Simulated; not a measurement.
# The platinum atom (triplet): from Hartree-Fock to the top rungs, def2-TZVPP

How much of the correlation energy of the platinum atom (triplet) does each wave-function method recover here?

Method: def2-TZVPP, core rule «outside noble gas», up to 4 orbitals frozen; program: unnamed code, Gaussian basis.

The runs, in order: UHF; CCSD(T) on ROHF; CCSD(T) on UHF; CISD; CCSDT(Q) on ROHF; CCSDT(Q) on UHF; CASSCF and MRCISD+Q, 10 electrons in 6 orbitals; CASSCF and MRCISD+Q(relaxed), 10 electrons in 6 orbitals; CASSCF and NEVPT4(SD), 10 electrons in 6 orbitals; CASSCF and NEVPT2, 10 electrons in 6 orbitals.

2 further runs of the same task are left out: 2 that didn't finish.

## (1) The atom

A free atom, in its lowest state of this spin that the program finds. No spin-orbit coupling is included. Elements past krypton take def2 core potentials.

1 atom, charge 0, spin multiplicity 3.

In the tables R marks a restricted open-shell determinant and U an unrestricted one; 'valence' is the active space of 10 electrons in 6 orbitals; energies count from the table's Hartree-Fock row.

## (2) UHF

Contents of in.yaml:

```yaml
crystal:
  periodic: [false, false, false]
  atoms:
    - {symbol: Pt, position_ang: [0.000000, 0.000000, 0.000000]}
basis:
  gaussian: {orbitals: def2-TZVPP}
magnetization: {spin_polarized: true, initial_magnetization: 2}
hamiltonian: {xc: hf}
output: {orbitals: {seedname: orbitals}}
```

Command:

```sh
dft run in.yaml --threads 1 --pin off --events-out ev --progress --plain --max-ram 2393MiB
```

What it wrote:

```text
Functional definition: HF
  name "HF"
  cite "Fock, Z. Phys. 61, 126 (1930) doi:10.1007/BF01340294"
  parent pbe
  exchange = exact_x
  correlation = 0
540 factors; their error is unknown
mean field evaluation 1: about -3220.8727 eV, gradient 1.5e1 eV
mean field evaluation 2: about -3221.4134 eV, gradient 8.2e0 eV
mean field evaluation 4: about -3221.6380 eV, gradient 3.7e-1 eV
mean field evaluation 8: about -3221.6417 eV, gradient 1.0e-1 eV
mean field evaluation 16: about -3221.0586 eV, gradient 1.5e1 eV
mean field evaluation 32: about -3220.2946 eV, gradient 2.5e1 eV
mean field evaluation 64: about -3221.1347 eV, gradient 9.1e0 eV
mean field evaluation 96: about -3221.4478 eV, gradient 1.0e0 eV
mean field evaluation 128: about -3221.4791 eV, gradient 1.1e0 eV
mean field evaluation 160: about -3221.7616 eV, gradient 2.5e0 eV
mean field evaluation 192: about -3221.8218 eV, gradient 2.8e-2 eV
mean field evaluation 224: about -3221.6007 eV, gradient 8.1e0 eV
mean field evaluation 256: about -3221.4808 eV, gradient 1.9e-1 eV
mean field evaluation 288: about -3220.3102 eV, gradient 1.7e0 eV
mean field evaluation 320: about -3221.8234 eV, gradient 2.5e-2 eV
mean field -3221.82344271 eV, -118.3998276892 hartree, gradient 3.7e-6 eV, S^2 2.003931; 10 other end points of the search recorded, 0 dependent functions left out
reference -3221.82344271 eV, -118.3998276892 hartree; 10, 8 occupied and 46, 48 virtual orbitals, 540 factors
Total energy: -3221.82344271 eV, -118.3998276892 hartree
```

Run time: 1.3 s. Hardware: 1 thread of Intel Xeon 6975P-C, shared host.

From the report: ⟨S²⟩ of the determinant 2.004 (pure triplet: 2.00).

## (3) CCSD(T) on ROHF

Contents of in.yaml:

```yaml
crystal:
  periodic: [false, false, false]
  atoms:
    - {symbol: Pt, position_ang: [0.000000, 0.000000, 0.000000]}
basis:
  gaussian: {orbitals: def2-TZVPP}
magnetization: {spin_polarized: false, initial_magnetization: 2}
correlation: {method: ccsd_t, electrons: outside_noble_gas}
```

Same command.

What it wrote, shortened:

```text
Functional definition: HF
  name "HF"
  cite "Fock, Z. Phys. 61, 126 (1930) doi:10.1007/BF01340294"
  parent pbe
[...]
387 factors; integrals over basis functions are off by at most 1.8e-4 eV
[...]
mean field -3221.73022908 eV, -118.3964021514 hartree, gradient 2.4e-6 eV, S^2 2.000000; 20 other end points of the search recorded, 0 dependent functions left out
[...]
determinant -3221.73022908 eV, -118.3964021514 hartree, with singles and doubles -3229.55093627 eV, -118.6838078396 hartree
determinant -3221.72382742 eV, -118.3961668947 hartree, with singles and doubles -3229.55117317 eV, -118.6838165458 hartree
determinant -3221.29681741 eV, -118.3804745663 hartree, with singles and doubles -3228.94594878 eV, -118.6615749595 hartree
determinant -3221.25228664 eV, -118.3788380909 hartree, with singles and doubles -3228.98149812 eV, -118.6628813736 hartree
[...]
determinant -3220.16226733 eV, -118.3387806200 hartree, with singles and doubles -3228.09100528 eV, -118.6301563653 hartree
determinant -3221.73022908 eV, -118.3964021514 hartree, with singles and doubles -3229.55118215 eV, -118.6838168756 hartree
determinant -3221.72382742 eV, -118.3961668947 hartree, with singles and doubles -3229.55144443 eV, -118.6838265142 hartree
determinant -3221.23347325 eV, -118.3781467113 hartree, with singles and doubles -3228.92182995 eV, -118.6606886087 hartree
[...]
4 core orbitals not correlated: weight in the atoms' cores, before any rotation towards them, 1.000 or more for the frozen orbitals, at most 0.000 for the correlated occupied ones
reference -3221.73022908 eV, -118.3964021514 hartree; 6, 4 occupied and 46, 48 virtual orbitals, 387 factors
second order -8.27505062 eV of doubles, -0.00732115 eV of singles
cycle   1  -7.82095228 eV  change    7.9e-7 eV  update   2.7e-6
perturbative correction -0.31736516 eV, -0.0116629544 hartree
Total energy: -3229.86854652 eV, -118.6954798010 hartree
```

Run time: 7.5 s. Hardware: 1 thread of Intel Xeon 6975P-C, shared host.

From the report: correlation -8.1383 eV; T1 0.012; largest double amplitude 0.03.

## (4) CCSD(T) on UHF

Contents of in.yaml:

```yaml
crystal:
  periodic: [false, false, false]
  atoms:
    - {symbol: Pt, position_ang: [0.000000, 0.000000, 0.000000]}
basis:
  gaussian: {orbitals: def2-TZVPP}
magnetization: {spin_polarized: true, initial_magnetization: 2}
correlation: {method: ccsd_t, electrons: outside_noble_gas}
```

The command is unchanged.

What it wrote, shortened:

```text
Functional definition: HF
  name "HF"
  cite "Fock, Z. Phys. 61, 126 (1930) doi:10.1007/BF01340294"
  parent pbe
[...]
387 factors; integrals over basis functions are off by at most 1.8e-4 eV
[...]
mean field -3221.82352991 eV, -118.3998308937 hartree, gradient 5.8e-6 eV, S^2 2.003931; 19 other end points of the search recorded, 0 dependent functions left out
determinant -3221.82352991 eV, -118.3998308937 hartree, with singles and doubles -3229.61593755 eV, -118.6861965928 hartree
determinant -3221.81785145 eV, -118.3996222143 hartree, with singles and doubles -3229.61518062 eV, -118.6861687761 hartree
determinant -3221.48181002 eV, -118.3872729195 hartree, with singles and doubles -3229.06229934 eV, -118.6658507635 hartree
determinant -3221.43708611 eV, -118.3856293460 hartree, with singles and doubles -3229.11981649 eV, -118.6679644799 hartree
[...]
determinant -3220.28516169 eV, -118.3432969044 hartree, with singles and doubles -3228.13533316 eV, -118.6317853850 hartree
determinant -3221.82352991 eV, -118.3998308937 hartree, with singles and doubles -3229.61641969 eV, -118.6862143110 hartree
determinant -3221.81785145 eV, -118.3996222143 hartree, with singles and doubles -3229.61539792 eV, -118.6861767617 hartree
determinant -3221.43708611 eV, -118.3856293460 hartree, with singles and doubles -3229.02552341 eV, -118.6644992732 hartree
4 core orbitals not correlated: weight in the atoms' cores, before any rotation towards them, 1.000 or more for the frozen orbitals, at most 0.000 for the correlated occupied ones
reference -3221.82352991 eV, -118.3998308937 hartree; 6, 4 occupied and 46, 48 virtual orbitals, 387 factors
second order -8.24458723 eV of doubles, -0.00000000 eV of singles
cycle   1  -7.79288947 eV  change    3.1e-7 eV  update   1.3e-6
perturbative correction -0.31539619 eV, -0.0115905963 hartree
Total energy: -3229.93181557 eV, -118.6978048958 hartree
```

Run time: 7.5 s. Hardware: 1 thread of Intel Xeon 6975P-C, shared host.

From the report: ⟨S²⟩ of the determinant 2.004 (pure triplet: 2.00); correlation -8.1083 eV; T1 0.013; largest double amplitude 0.03.

## (5) CISD

Contents of in.yaml:

```yaml
crystal:
  periodic: [false, false, false]
  atoms:
    - {symbol: Pt, position_ang: [0.000000, 0.000000, 0.000000]}
basis:
  gaussian: {orbitals: def2-TZVPP}
magnetization: {spin_polarized: false, initial_magnetization: 2}
correlation: {active_space: {ras: {orbitals: [4, 2, 46], electrons: 10, max_holes: 2, max_particles: 2}, fixed_orbitals: true}}
```

The command is unchanged.

What it wrote, shortened:

```text
Functional definition: HF
  name "HF"
  cite "Fock, Z. Phys. 61, 126 (1930) doi:10.1007/BF01340294"
  parent pbe
[...]
387 factors; integrals over basis functions are off by at most 1.8e-4 eV
[...]
mean field -3221.73022908 eV, -118.3964021514 hartree, gradient 2.4e-6 eV, S^2 2.000000; 16 other end points of the search recorded, 0 dependent functions left out
reference -3221.73022908 eV, -118.3964021514 hartree; 10, 8 occupied and 46, 48 virtual orbitals, 387 factors
state -3229.11717039 eV, -118.6678672375 hartree
Total energy: -3229.11717039 eV, -118.6678672375 hartree
```

Wall time 2.8 s (1 thread of Intel Xeon 6975P-C, shared host).

From the report: 74,786 determinants.

## (6) CCSDT(Q) on ROHF

Contents of in.yaml:

```yaml
crystal:
  periodic: [false, false, false]
  atoms:
    - {symbol: Pt, position_ang: [0.000000, 0.000000, 0.000000]}
basis:
  gaussian: {orbitals: def2-TZVPP}
magnetization: {spin_polarized: false, initial_magnetization: 2}
correlation: {method: ccsdt_q, electrons: outside_noble_gas}
```

Command:

```sh
dft run in.yaml --threads 2 --pin off --events-out ev --progress --plain --max-ram 4787MiB
```

What it wrote, shortened:

```text
Functional definition: HF
  name "HF"
  cite "Fock, Z. Phys. 61, 126 (1930) doi:10.1007/BF01340294"
  parent pbe
[...]
599 factors; integrals over basis functions are off by at most 2.9e-8 eV
[...]
mean field -3221.73022949 eV, -118.3964021666 hartree, gradient 2.0e-6 eV, S^2 2.000000; 20 other end points of the search recorded, 0 dependent functions left out
[...]
determinant -3221.73022949 eV, -118.3964021666 hartree, with singles and doubles -3229.55093759 eV, -118.6838078882 hartree
determinant -3221.72382781 eV, -118.3961669093 hartree, with singles and doubles -3229.55117457 eV, -118.6838165970 hartree
determinant -3221.29681753 eV, -118.3804745708 hartree, with singles and doubles -3228.94595618 eV, -118.6615752313 hartree
determinant -3221.25228664 eV, -118.3788380909 hartree, with singles and doubles -3228.98150014 eV, -118.6628814480 hartree
[...]
determinant -3221.73022949 eV, -118.3964021666 hartree, with singles and doubles -3229.55118338 eV, -118.6838169208 hartree
determinant -3221.72382781 eV, -118.3961669093 hartree, with singles and doubles -3229.55144580 eV, -118.6838265644 hartree
determinant -3221.23347325 eV, -118.3781467114 hartree, with singles and doubles -3228.92183688 eV, -118.6606888634 hartree
4 core orbitals not correlated: weight in the atoms' cores, before any rotation towards them, 1.000 or more for the frozen orbitals, at most 0.000 for the correlated occupied ones
reference -3221.73022949 eV, -118.3964021666 hartree; 6, 4 occupied and 46, 48 virtual orbitals, 599 factors
second order -8.27505789 eV of doubles, -0.00732119 eV of singles
cycle   1  -7.67679772 eV  change    6.1e-1 eV  update   7.0e-2
[...]
cycle  14  -8.12536699 eV  change    4.8e-8 eV  update   3.6e-7
perturbative correction -0.00424945 eV, -0.0001561643 hartree
Total energy: -3229.85984593 eV, -118.6951600603 hartree
```

Wall time 20 s (2 threads of Intel Xeon 6975P-C, shared host); peak memory 0.59 GiB.

From the report: correlation -8.1296 eV; T1 0.012; largest double amplitude 0.03.

(Continued in part 2 of 2.)
